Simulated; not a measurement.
# SiMeF3 (CH₃F₃Si): the relaxed shape and its frontier levels

What does SiMeF3 (CH₃F₃Si) look like as a singlet, and where do its frontier electrons sit?

The runs use an electronic-structure code, Gaussian basis; RKS PBE0-D4/def2-TZVP.

The runs, in order: a search for the lowest solution at PBE0-D4/def2-SVP; a single point at PBE0-D4/def2-TZVP.

2 further runs of the same task are left out: 2 set aside as unsound or not needed.

### Step 1. The geometry

The geometry is that of the singlet, from an earlier relaxation (PBE0-D4/def2-SVP).

8 atoms, charge 0, spin multiplicity 1.

Atoms are counted from 1 here; the program's logs count them from 0.

Bond lengths: C1–Si5 1.831 Å, C1–H6 1.100 Å, C1–H7 1.100 Å, C1–H8 1.100 Å, F2–Si5 1.604 Å, F3–Si5 1.604 Å, F4–Si5 1.604 Å. Angles: Si5–C1–H6 110.5°, Si5–C1–H7 110.5°, Si5–C1–H8 110.5°, H6–C1–H7 108.4°, H6–C1–H8 108.4°, H7–C1–H8 108.4°, C1–Si5–F2 111.9°, C1–Si5–F3 111.9°, C1–Si5–F4 111.9°, F2–Si5–F3 106.9°, F2–Si5–F4 106.9°, F3–Si5–F4 106.9°.

Bonds by kind at the end (by distance):

```
bond  count  shortest (Å)  longest (Å)
F–Si      3         1.604        1.604
C–Si      1         1.831        1.831
 C–H      3         1.100        1.100
```

### Step 2. Searching for the lowest solution, PBE0-D4/def2-SVP

start.molden holds the orbitals of an earlier run on this state, given as this run's starting guess.

The input, in.yaml:

```yaml
crystal:
  periodic: [false, false, false]
  atoms:
    - {symbol: C, position_ang: [0.002117, -0.003176, 0.995799]}
    - {symbol: F, position_ang: [1.484689, -0.030974, -1.438287]}
    - {symbol: F, position_ang: [-0.716123, 1.310771, -1.429304]}
    - {symbol: F, position_ang: [-0.777713, -1.266062, -1.437396]}
    - {symbol: Si, position_ang: [-0.001769, 0.002669, -0.835527]}
    - {symbol: H, position_ang: [-1.026400, 0.035886, 1.383869]}
    - {symbol: H, position_ang: [0.552502, 0.866865, 1.383198]}
    - {symbol: H, position_ang: [0.482696, -0.915979, 1.377647]}
basis:
  gaussian: {orbitals: def2-SVP, initial_orbitals: start.molden}
hamiltonian: {xc: pbe0, dispersion: d4}
output: {orbitals: {seedname: orbitals}}
```

Command:

```sh
$ dft run in.yaml --threads 2 --pin off --events-out ev --progress --plain --max-ram 4352MiB
```

Log:

```text
Functional definition: PBE0
  name "PBE0"
  cite "Adamo & Barone, J. Chem. Phys. 110, 6158 (1999) doi:10.1063/1.478522"
  cite "Perdew, Burke & Ernzerhof, Phys. Rev. Lett. 77, 3865 (1996) doi:10.1103/PhysRevLett.77.3865"
  parent pbe
  parameter a = 0.25
  parameter kappa = 0.804
  parameter beta = 0.06672455060314922
  exchange = (1 - a)*pbe_x(kappa = kappa, mu = beta*pi^2/3) + a*exact_x
  correlation = pbe_c(beta = beta)
853 factors; integrals over basis functions are off by at most 1.1e-3 eV
mean field evaluation 1: about -17097.5620 eV, gradient 4.6e-1 eV
mean field evaluation 2: about -17097.6355 eV, gradient 1.7e-4 eV
mean field evaluation 4: about -17097.6355 eV, gradient 1.1e-5 eV
mean field evaluation 8: about -17097.5597 eV, gradient 1.1e0 eV
mean field evaluation 16: about -17097.6355 eV, gradient 6.1e-4 eV
mean field -17097.63545976 eV, -628.3265139526 hartree, gradient 1.1e-5 eV, S^2 0.000000; 1 other end points of the search recorded, 0 dependent functions left out
reference -17097.63548162 eV, -628.3265147561 hartree; 25, 25 occupied and 64, 64 virtual orbitals, 853 factors
Total energy: -17097.75381755 eV, -628.3308635211 hartree
```

Run time: 0.8 s. Hardware: 2 threads of AMD EPYC 9R45, shared host.

From the report: HOMO -10.45 eV, LUMO 1.19 eV.

### Step 3. Single point, PBE0-D4/def2-TZVP

in.yaml: that of step 2 with these lines changed.

```diff
@@ -12,4 +12,5 @@
 basis:
-  gaussian: {orbitals: def2-SVP, initial_orbitals: start.molden}
+  gaussian: {orbitals: def2-TZVP, initial_orbitals: start.molden}
 hamiltonian: {xc: pbe0, dispersion: d4}
+scf: {omitted_lower_state_checks: [starts]}
 output: {orbitals: {seedname: orbitals}}
```

Launched as before.

Log:

```text
Functional definition: PBE0
  name "PBE0"
  cite "Adamo & Barone, J. Chem. Phys. 110, 6158 (1999) doi:10.1063/1.478522"
  cite "Perdew, Burke & Ernzerhof, Phys. Rev. Lett. 77, 3865 (1996) doi:10.1103/PhysRevLett.77.3865"
  parent pbe
  parameter a = 0.25
  parameter kappa = 0.804
  parameter beta = 0.06672455060314922
  exchange = (1 - a)*pbe_x(kappa = kappa, mu = beta*pi^2/3) + a*exact_x
  correlation = pbe_c(beta = beta)
these checks for a lower state are left out or cut short: starts
1048 factors; their error is unknown
mean field evaluation 1: about -17106.7385 eV, gradient 2.2e2 eV
mean field evaluation 2: about -17112.1930 eV, gradient 6.4e0 eV
mean field evaluation 4: about -17112.3482 eV, gradient 2.6e-1 eV
mean field evaluation 8: about -17112.3483 eV, gradient 9.9e-6 eV
mean field -17112.34828180 eV, -628.8672001898 hartree, gradient 9.9e-6 eV, S^2 0.000000; 0 other end points of the search recorded, 0 dependent functions left out
reference -17112.34830554 eV, -628.8672010623 hartree; 25, 25 occupied and 154, 154 virtual orbitals, 1048 factors
Total energy: -17112.46664146 eV, -628.8715498273 hartree
Checks for a lower state left out: starts
```

Run time: 1.3 s. Hardware: 2 threads of AMD EPYC 9R45, shared host.

HOMO -10.53 eV, LUMO 0.76 eV.

Mulliken charges, from this run's orbitals:

```
atom  value (e)
  C1      -0.52
  F2      -0.30
  F3      -0.30
  F4      -0.30
 Si5       0.95
  H6       0.16
  H7       0.16
  H8       0.16
```

Largest Mayer bond orders: F2–Si5 1.12; F3–Si5 1.12; F4–Si5 1.12; C1–Si5 1.07; C1–H6 0.94; C1–H7 0.94; C1–H8 0.94.

### Step 4. Summary of results

| quantity | value |
| --- | --- |
| point group | C3v |
| commonest bond, hydrogen aside | F–Si, 3 of mean length 1.604 Å |
| HOMO, LUMO at PBE0-D4/def2-TZVP | -10.53, 0.76 eV |

**Reading.** No usable vibrations, so a minimum isn't proven.
